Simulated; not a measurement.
# SiGeH4 (triplet): wave-function methods side by side at distance Ge1–H5 along a hydrogen transfer = 1.534 Å, cc-pVDZ

How much of the correlation energy of SiGeH4 (triplet) does each wave-function method recover here?

Program: an electronic-structure code, Gaussian basis. Level of theory: cc-pVDZ, core rule «outside noble gas», up to 19 orbitals frozen. These are calculated values, not measurements.

To be run: UHF; CCSD(T) on ROHF; CCSD(T) on UHF; BCCD(T) on ROHF; CISD; CCSDT(Q) on ROHF; CCSDT(Q) on UHF; CASSCF and MRCISD+Q, 4 electrons in 4 orbitals; CASSCF and NEVPT2, 4 electrons in 4 orbitals.

9 further runs of the same task are left out: 7 that didn't finish, 2 set aside as unsound or not needed.

### Step 1. The geometry

The geometry derives from fragments relaxed apart (PBE0/def2-TZVP) and kept rigid, so it is no stationary point. A hydrogen atom is moved between rigid fragments. No spin-orbit coupling is included. The filled d shell of Ge may be among the frozen orbitals whatever the setting's name suggests; the logs give the count.

6 atoms, charge 0, spin multiplicity 3.

Atoms are counted from 1 here; the program's logs count them from 0.

Bond lengths: Ge1–H2 1.534 Å, Ge1–H3 1.534 Å, Ge1–H4 1.534 Å, Ge1–H5 1.534 Å. Angles: H2–Ge1–H3 109.5°, H2–Ge1–H4 109.5°, H2–Ge1–H5 109.5°, H3–Ge1–H4 109.5°, H3–Ge1–H5 109.5°, H4–Ge1–H5 109.5°.

Coordinates:

| atom | x (Å) | y (Å) | z (Å) |
| --- | --- | --- | --- |
| Ge1 | -0.91503 | 0.00000 | 0.00000 |
| H2 | -1.42648 | 1.44660 | 0.00000 |
| H3 | -1.42648 | -0.72330 | 1.25279 |
| H4 | -1.42648 | -0.72330 | -1.25279 |
| H5 | 0.61932 | 0.00000 | 0.00000 |
| Si6 | 2.49797 | 0.00000 | 0.00000 |

In the tables R marks a restricted open-shell determinant and U an unrestricted one; 'pair' is the active space of 4 electrons in 4 orbitals; energies count from the table's Hartree-Fock row.

### Step 2. UHF

The input, in.yaml:

```yaml
crystal:
  periodic: [false, false, false]
  atoms:
    - {symbol: Ge, position_ang: [-0.915028, 0.000000, 0.000000]}
    - {symbol: H, position_ang: [-1.426478, 1.446599, 0.000000]}
    - {symbol: H, position_ang: [-1.426478, -0.723300, 1.252792]}
    - {symbol: H, position_ang: [-1.426478, -0.723299, -1.252792]}
    - {symbol: H, position_ang: [0.619322, 0.000000, 0.000000]}
    - {symbol: Si, position_ang: [2.497972, 0.000000, 0.000000]}
basis:
  gaussian: {orbitals: cc-pVDZ}
magnetization: {spin_polarized: true, initial_magnetization: 2}
hamiltonian: {xc: hf}
output: {orbitals: {seedname: orbitals}}
```

On the command line:

```
$ dft run in.yaml --threads 1 --pin off --events-out ev --progress --plain --max-ram 2393MiB
```

Output:

```text
Functional definition: HF
  name "HF"
  cite "Fock, Z. Phys. 61, 126 (1930) doi:10.1007/BF01340294"
  parent pbe
  exchange = exact_x
  correlation = 0
684 factors; integrals over basis functions are off by at most 1.6e-3 eV
mean field evaluation 1: about -64394.4183 eV, gradient 8.6e0 eV
mean field evaluation 2: about -64394.4216 eV, gradient 8.6e0 eV
mean field evaluation 4: about -64395.4224 eV, gradient 8.4e-1 eV
mean field evaluation 8: about -64395.4377 eV, gradient 1.1e-2 eV
mean field evaluation 16: about -64395.1396 eV, gradient 1.1e0 eV
mean field evaluation 32: about -64394.3600 eV, gradient 4.3e-2 eV
mean field -64395.43768639 eV, -2366.4886861793 hartree, gradient 1.2e-5 eV, S^2 2.025193; 0 other end points of the search recorded, 0 dependent functions left out
reference -64395.43768639 eV, -2366.4886861793 hartree; 26, 24 occupied and 39, 41 virtual orbitals, 684 factors
Total energy: -64395.43768639 eV, -2366.4886861793 hartree
```

Wall time 0.81 s (1 thread of AMD EPYC 9R05, shared host).

From the report: ⟨S²⟩ of the determinant 2.025 (pure triplet: 2.00).

### Step 3. CCSD(T) on ROHF

Changes to in.yaml since step 2:

```diff
@@ -11,4 +11,3 @@
   gaussian: {orbitals: cc-pVDZ}
-magnetization: {spin_polarized: true, initial_magnetization: 2}
-hamiltonian: {xc: hf}
-output: {orbitals: {seedname: orbitals}}
+magnetization: {spin_polarized: false, initial_magnetization: 2}
+correlation: {method: ccsd_t, electrons: outside_noble_gas}
```

Launched as before.

Output:

```text
Functional definition: HF
  name "HF"
  cite "Fock, Z. Phys. 61, 126 (1930) doi:10.1007/BF01340294"
  parent pbe
  exchange = exact_x
  correlation = 0
684 factors; integrals over basis functions are off by at most 1.6e-3 eV
mean field evaluation 1: about -64394.3907 eV, gradient 1.1e1 eV
mean field evaluation 2: about -64394.3940 eV, gradient 1.1e1 eV
mean field evaluation 4: about -64395.3091 eV, gradient 7.8e-1 eV
mean field evaluation 8: about -64395.3129 eV, gradient 1.1e-4 eV
mean field evaluation 16: about -64393.6507 eV, gradient 6.5e0 eV
mean field evaluation 32: about -64395.3129 eV, gradient 4.4e-3 eV
mean field evaluation 64: about -64394.2286 eV, gradient 1.1e-2 eV
mean field evaluation 96: about -64394.2272 eV, gradient 3.2e-1 eV
mean field evaluation 128: about -64394.2287 eV, gradient 1.4e-4 eV
mean field -64395.31286770 eV, -2366.4840991771 hartree, gradient 5.3e-7 eV, S^2 2.000000; 7 other end points of the search recorded, 0 dependent functions left out
determinant -64395.31286770 eV, -2366.4840991771 hartree, with singles and doubles -64401.20505759 eV, -2366.7006331619 hartree
determinant -64394.22865402 eV, -2366.4442550594 hartree, with singles and doubles -64400.24988145 eV, -2366.6655310860 hartree
19 core orbitals not correlated: weight in the atoms' cores, before any rotation towards them, 0.999 or more for the frozen orbitals, at most 0.000 for the correlated occupied ones
reference -64395.31286770 eV, -2366.4840991771 hartree; 7, 5 occupied and 39, 41 virtual orbitals, 684 factors
second order -4.55434828 eV of doubles, -0.06752904 eV of singles
cycle   1  -5.89202666 eV  change    1.6e-4 eV  update   2.8e-4
cycle   2  -5.89196459 eV  change    6.2e-5 eV  update   1.9e-4
cycle   3  -5.89192594 eV  change    3.9e-5 eV  update   1.2e-4
cycle   4  -5.89196923 eV  change   -4.3e-5 eV  update   4.4e-5
cycle   5  -5.89198683 eV  change   -1.8e-5 eV  update   1.4e-5
cycle   6  -5.89198324 eV  change    3.6e-6 eV  update   6.0e-6
perturbative correction -0.12582201 eV, -0.0046238736 hartree
Total energy: -64401.33067295 eV, -2366.7052494410 hartree
```

Run time: 2.6 s. Hardware: 1 thread of AMD EPYC 9R05, shared host.

From the report: correlation -6.0178 eV; T1 0.017; largest double amplitude 0.07.

### Step 4. CCSD(T) on UHF

Changes to in.yaml since step 3:

```diff
@@ -11,3 +11,3 @@
   gaussian: {orbitals: cc-pVDZ}
-magnetization: {spin_polarized: false, initial_magnetization: 2}
+magnetization: {spin_polarized: true, initial_magnetization: 2}
 correlation: {method: ccsd_t, electrons: outside_noble_gas}
```

Same command.

Output:

```text
Functional definition: HF
  name "HF"
  cite "Fock, Z. Phys. 61, 126 (1930) doi:10.1007/BF01340294"
  parent pbe
  exchange = exact_x
  correlation = 0
684 factors; integrals over basis functions are off by at most 1.6e-3 eV
mean field evaluation 1: about -64394.4183 eV, gradient 8.6e0 eV
mean field evaluation 2: about -64394.4216 eV, gradient 8.6e0 eV
mean field evaluation 4: about -64395.4224 eV, gradient 8.4e-1 eV
mean field evaluation 8: about -64395.4377 eV, gradient 1.1e-2 eV
mean field evaluation 16: about -64395.4305 eV, gradient 1.8e-1 eV
mean field evaluation 32: about -64394.3602 eV, gradient 7.7e-3 eV
mean field evaluation 64: about -64394.1883 eV, gradient 3.0e0 eV
mean field -64395.43768639 eV, -2366.4886861793 hartree, gradient 8.4e-6 eV, S^2 2.025193; 3 other end points of the search recorded, 0 dependent functions left out
determinant -64395.43768639 eV, -2366.4886861793 hartree, with singles and doubles -64401.20731789 eV, -2366.7007162262 hartree
determinant -64394.36019641 eV, -2366.4490891529 hartree, with singles and doubles -64400.25417802 eV, -2366.6656889821 hartree
19 core orbitals not correlated: weight in the atoms' cores, before any rotation towards them, 0.999 or more for the frozen orbitals, at most 0.000 for the correlated occupied ones
reference -64395.43768639 eV, -2366.4886861793 hartree; 7, 5 occupied and 39, 41 virtual orbitals, 684 factors
second order -4.48898321 eV of doubles, -0.00000000 eV of singles
cycle   1  -5.76968968 eV  change   -5.8e-5 eV  update   1.0e-3
cycle   2  -5.76979969 eV  change   -1.1e-4 eV  update   7.4e-4
cycle   3  -5.76986320 eV  change   -6.4e-5 eV  update   4.1e-4
cycle   4  -5.76988623 eV  change   -2.3e-5 eV  update   1.4e-4
cycle   5  -5.76999810 eV  change   -1.1e-4 eV  update   3.3e-5
cycle   6  -5.77005095 eV  change   -5.3e-5 eV  update   1.1e-5
cycle   7  -5.77005730 eV  change   -6.4e-6 eV  update   3.2e-6
perturbative correction -0.12342915 eV, -0.0045359375 hartree
Total energy: -64401.33117283 eV, -2366.7052678114 hartree
```

It took 2 s on 1 thread of AMD EPYC 9R05, shared host.

From the report: ⟨S²⟩ of the determinant 2.025 (pure triplet: 2.00); correlation -5.8935 eV; T1 0.016; largest double amplitude 0.07.

### Step 5. BCCD(T) on ROHF

Changes to in.yaml since step 4:

```diff
@@ -11,3 +11,3 @@
   gaussian: {orbitals: cc-pVDZ}
-magnetization: {spin_polarized: true, initial_magnetization: 2}
-correlation: {method: ccsd_t, electrons: outside_noble_gas}
+magnetization: {spin_polarized: false, initial_magnetization: 2}
+correlation: {method: bccd_t, electrons: outside_noble_gas}
```

Launched as before.

Output:

```text
Functional definition: HF
  name "HF"
  cite "Fock, Z. Phys. 61, 126 (1930) doi:10.1007/BF01340294"
  parent pbe
  exchange = exact_x
  correlation = 0
684 factors; integrals over basis functions are off by at most 1.6e-3 eV
mean field evaluation 1: about -64394.3907 eV, gradient 1.1e1 eV
mean field evaluation 2: about -64394.3940 eV, gradient 1.1e1 eV
mean field evaluation 4: about -64395.3091 eV, gradient 7.8e-1 eV
mean field evaluation 8: about -64395.3129 eV, gradient 1.1e-4 eV
mean field evaluation 16: about -64393.6507 eV, gradient 6.5e0 eV
mean field evaluation 32: about -64395.3129 eV, gradient 4.4e-3 eV
mean field evaluation 64: about -64394.2286 eV, gradient 1.1e-2 eV
mean field evaluation 96: about -64394.2272 eV, gradient 3.2e-1 eV
mean field evaluation 128: about -64394.2287 eV, gradient 1.4e-4 eV
mean field -64395.31286770 eV, -2366.4840991771 hartree, gradient 5.3e-7 eV, S^2 2.000000; 7 other end points of the search recorded, 0 dependent functions left out
determinant -64395.31286770 eV, -2366.4840991771 hartree, with singles and doubles -64401.20505759 eV, -2366.7006331619 hartree
determinant -64394.22865402 eV, -2366.4442550594 hartree, with singles and doubles -64400.24988145 eV, -2366.6655310860 hartree
19 core orbitals not correlated: weight in the atoms' cores, before any rotation towards them, 0.999 or more for the frozen orbitals, at most 0.000 for the correlated occupied ones
reference -64395.31286770 eV, -2366.4840991771 hartree; 7, 5 occupied and 39, 41 virtual orbitals, 684 factors
second order -4.55434828 eV of doubles, -0.06752904 eV of singles
cycle   1  -5.89181860 eV  change    3.7e-4 eV  update   2.5e-3
cycle   2  -5.89021072 eV  change    1.6e-3 eV  update   7.5e-4
cycle   3  -5.88962178 eV  change    5.9e-4 eV  update   3.5e-4
cycle   4  -5.88967313 eV  change   -5.1e-5 eV  update   1.2e-4
cycle   5  -5.88969910 eV  change   -2.6e-5 eV  update   4.3e-5
cycle   6  -5.88969492 eV  change    4.2e-6 eV  update   1.5e-5
cycle   7  -5.88969531 eV  change   -3.9e-7 eV  update   5.8e-6
perturbative correction -0.12876454 eV, -0.0047320094 hartree
Total energy: -64401.33132754 eV, -2366.7052734970 hartree
```

Wall time 3 s (1 thread of AMD EPYC 9R05, shared host).

From the report: correlation -6.0185 eV; largest double amplitude 0.07.

### Step 6. CISD

Changes to in.yaml since step 5:

```diff
@@ -12,2 +12,2 @@
 magnetization: {spin_polarized: false, initial_magnetization: 2}
-correlation: {method: bccd_t, electrons: outside_noble_gas}
+correlation: {active_space: {ras: {orbitals: [5, 2, 39], electrons: 12, max_holes: 2, max_particles: 2}, fixed_orbitals: true}}
```

Same command.

Output:

```text
Functional definition: HF
  name "HF"
  cite "Fock, Z. Phys. 61, 126 (1930) doi:10.1007/BF01340294"
  parent pbe
  exchange = exact_x
  correlation = 0
684 factors; integrals over basis functions are off by at most 1.6e-3 eV
mean field evaluation 1: about -64394.3907 eV, gradient 1.1e1 eV
mean field evaluation 2: about -64394.3940 eV, gradient 1.1e1 eV
mean field evaluation 4: about -64395.3091 eV, gradient 7.8e-1 eV
mean field evaluation 8: about -64395.3129 eV, gradient 1.1e-4 eV
mean field evaluation 16: about -64394.2287 eV, gradient 2.9e-5 eV
mean field evaluation 32: about -64394.3220 eV, gradient 6.8e-1 eV
mean field -64395.31286770 eV, -2366.4840991771 hartree, gradient 5.3e-7 eV, S^2 2.000000; 6 other end points of the search recorded, 0 dependent functions left out
reference -64395.31286770 eV, -2366.4840991771 hartree; 26, 24 occupied and 39, 41 virtual orbitals, 684 factors
state -64400.68974485 eV, -2366.6816957678 hartree
Total energy: -64400.68974485 eV, -2366.6816957678 hartree
```

It took 3 s on 1 thread of AMD EPYC 9R05, shared host.

From the report: 167,486 determinants.

### Step 7. CCSDT(Q) on ROHF

Changes to in.yaml since step 6:

```diff
@@ -12,2 +12,2 @@
 magnetization: {spin_polarized: false, initial_magnetization: 2}
-correlation: {active_space: {ras: {orbitals: [5, 2, 39], electrons: 12, max_holes: 2, max_particles: 2}, fixed_orbitals: true}}
+correlation: {method: ccsdt_q, electrons: outside_noble_gas}
```

The command is unchanged.

Output:

```text
Functional definition: HF
  name "HF"
  cite "Fock, Z. Phys. 61, 126 (1930) doi:10.1007/BF01340294"
  parent pbe
  exchange = exact_x
  correlation = 0
1272 factors; integrals over basis functions are off by at most 2.6e-7 eV
mean field evaluation 1: about -64394.3910 eV, gradient 1.1e1 eV
mean field evaluation 2: about -64394.3943 eV, gradient 1.1e1 eV
mean field evaluation 4: about -64395.3090 eV, gradient 7.8e-1 eV
mean field evaluation 8: about -64395.3130 eV, gradient 1.1e-4 eV
mean field evaluation 16: about -64393.6508 eV, gradient 6.5e0 eV
mean field evaluation 32: about -64394.7000 eV, gradient 2.9e0 eV
mean field evaluation 64: about -64394.1135 eV, gradient 3.4e0 eV
mean field evaluation 96: about -64394.2288 eV, gradient 1.3e-3 eV
mean field -64395.31300628 eV, -2366.4841042701 hartree, gradient 5.5e-7 eV, S^2 2.000000; 6 other end points of the search recorded, 0 dependent functions left out
determinant -64395.31300628 eV, -2366.4841042701 hartree, with singles and doubles -64401.20520308 eV, -2366.7006385086 hartree
determinant -64394.22878797 eV, -2366.4442599818 hartree, with singles and doubles -64400.25002451 eV, -2366.6655363433 hartree
19 core orbitals not correlated: weight in the atoms' cores, before any rotation towards them, 0.999 or more for the frozen orbitals, at most 0.000 for the correlated occupied ones
reference -64395.31300628 eV, -2366.4841042701 hartree; 7, 5 occupied and 39, 41 virtual orbitals, 1272 factors
second order -4.55439592 eV of doubles, -0.06752914 eV of singles
cycle   1  -5.55096406 eV  change   -9.3e-1 eV  update   8.2e-2
cycle   2  -6.00648391 eV  change   -4.6e-1 eV  update   3.3e-2
cycle   3  -6.04193895 eV  change   -3.5e-2 eV  update   9.9e-3
cycle   4  -6.04976977 eV  change   -7.8e-3 eV  update   4.4e-3
cycle   5  -6.04923104 eV  change    5.4e-4 eV  update   1.6e-3
cycle   6  -6.04783504 eV  change    1.4e-3 eV  update   7.6e-4
cycle   7  -6.04793558 eV  change   -1.0e-4 eV  update   3.5e-4
cycle   8  -6.04833970 eV  change   -4.0e-4 eV  update   1.7e-4
cycle   9  -6.04834741 eV  change   -7.7e-6 eV  update   7.9e-5
cycle  10  -6.04825891 eV  change    8.9e-5 eV  update   4.4e-5
cycle  11  -6.04825208 eV  change    6.8e-6 eV  update   2.6e-5
cycle  12  -6.04826975 eV  change   -1.8e-5 eV  update   1.5e-5
cycle  13  -6.04829136 eV  change   -2.2e-5 eV  update   6.7e-6
cycle  14  -6.04829412 eV  change   -2.8e-6 eV  update   3.3e-6
cycle  15  -6.04829047 eV  change    3.7e-6 eV  update   1.6e-6
cycle  16  -6.04828837 eV  change    2.1e-6 eV  update   7.0e-7
cycle  17  -6.04828760 eV  change    7.8e-7 eV  update   3.1e-7
perturbative correction -0.00456657 eV, -0.0001678182 hartree
Total energy: -64401.36586045 eV, -2366.7065425578 hartree
```

It took 24 s on 1 thread of AMD EPYC 9R05, shared host; peak memory 0.77 GiB.

From the report: correlation -6.0529 eV; T1 0.017; largest double amplitude 0.07.

### Step 8. CCSDT(Q) on UHF

Changes to in.yaml since step 7:

```diff
@@ -11,3 +11,3 @@
   gaussian: {orbitals: cc-pVDZ}
-magnetization: {spin_polarized: false, initial_magnetization: 2}
+magnetization: {spin_polarized: true, initial_magnetization: 2}
 correlation: {method: ccsdt_q, electrons: outside_noble_gas}
```

Same command.

Output:

```text
Functional definition: HF
  name "HF"
  cite "Fock, Z. Phys. 61, 126 (1930) doi:10.1007/BF01340294"
  parent pbe
  exchange = exact_x
  correlation = 0
1272 factors; integrals over basis functions are off by at most 2.6e-7 eV
mean field evaluation 1: about -64394.4186 eV, gradient 8.6e0 eV
mean field evaluation 2: about -64394.4219 eV, gradient 8.6e0 eV
mean field evaluation 4: about -64395.4227 eV, gradient 8.4e-1 eV
mean field evaluation 8: about -64395.4378 eV, gradient 1.1e-2 eV
mean field evaluation 16: about -64395.4309 eV, gradient 1.8e-1 eV
mean field evaluation 32: about -64394.3603 eV, gradient 7.7e-3 eV
mean field evaluation 64: about -64394.3565 eV, gradient 1.4e-2 eV
mean field -64395.43782588 eV, -2366.4886913056 hartree, gradient 9.4e-6 eV, S^2 2.025194; 3 other end points of the search recorded, 0 dependent functions left out
determinant -64395.43782588 eV, -2366.4886913056 hartree, with singles and doubles -64401.20746344 eV, -2366.7007215750 hartree
determinant -64394.36033085 eV, -2366.4490940936 hartree, with singles and doubles -64400.25432136 eV, -2366.6656942496 hartree
19 core orbitals not correlated: weight in the atoms' cores, before any rotation towards them, 0.999 or more for the frozen orbitals, at most 0.000 for the correlated occupied ones
reference -64395.43782588 eV, -2366.4886913056 hartree; 7, 5 occupied and 39, 41 virtual orbitals, 1272 factors
second order -4.48902941 eV of doubles, -0.00000000 eV of singles
cycle   1  -5.40366001 eV  change   -9.1e-1 eV  update   8.3e-2
cycle   2  -5.87434998 eV  change   -4.7e-1 eV  update   3.6e-2
cycle   3  -5.91640282 eV  change   -4.2e-2 eV  update   1.3e-2
cycle   4  -5.92582573 eV  change   -9.4e-3 eV  update   6.5e-3
cycle   5  -5.92458696 eV  change    1.2e-3 eV  update   2.5e-3
cycle   6  -5.92271473 eV  change    1.9e-3 eV  update   1.3e-3
cycle   7  -5.92320429 eV  change   -4.9e-4 eV  update   6.6e-4
cycle   8  -5.92391943 eV  change   -7.2e-4 eV  update   3.7e-4
cycle   9  -5.92382492 eV  change    9.5e-5 eV  update   2.0e-4
cycle  10  -5.92363923 eV  change    1.9e-4 eV  update   9.5e-5
cycle  11  -5.92365685 eV  change   -1.8e-5 eV  update   4.7e-5
cycle  12  -5.92368519 eV  change   -2.8e-5 eV  update   2.6e-5
cycle  13  -5.92371879 eV  change   -3.4e-5 eV  update   1.1e-5
cycle  14  -5.92371820 eV  change    5.8e-7 eV  update   5.0e-6
cycle  15  -5.92371092 eV  change    7.3e-6 eV  update   2.1e-6
cycle  16  -5.92370769 eV  change    3.2e-6 eV  update   9.4e-7
cycle  17  -5.92370670 eV  change    9.8e-7 eV  update   4.1e-7
perturbative correction -0.00456763 eV, -0.0001678572 hartree
Total energy: -64401.36610021 eV, -2366.7065513689 hartree
```

It took 20 s on 1 thread of AMD EPYC 9R05, shared host; peak memory 0.63 GiB.

From the report: ⟨S²⟩ of the determinant 2.025 (pure triplet: 2.00); correlation -5.9283 eV; T1 0.016; largest double amplitude 0.07.

(Continued in part 2 of 2.)
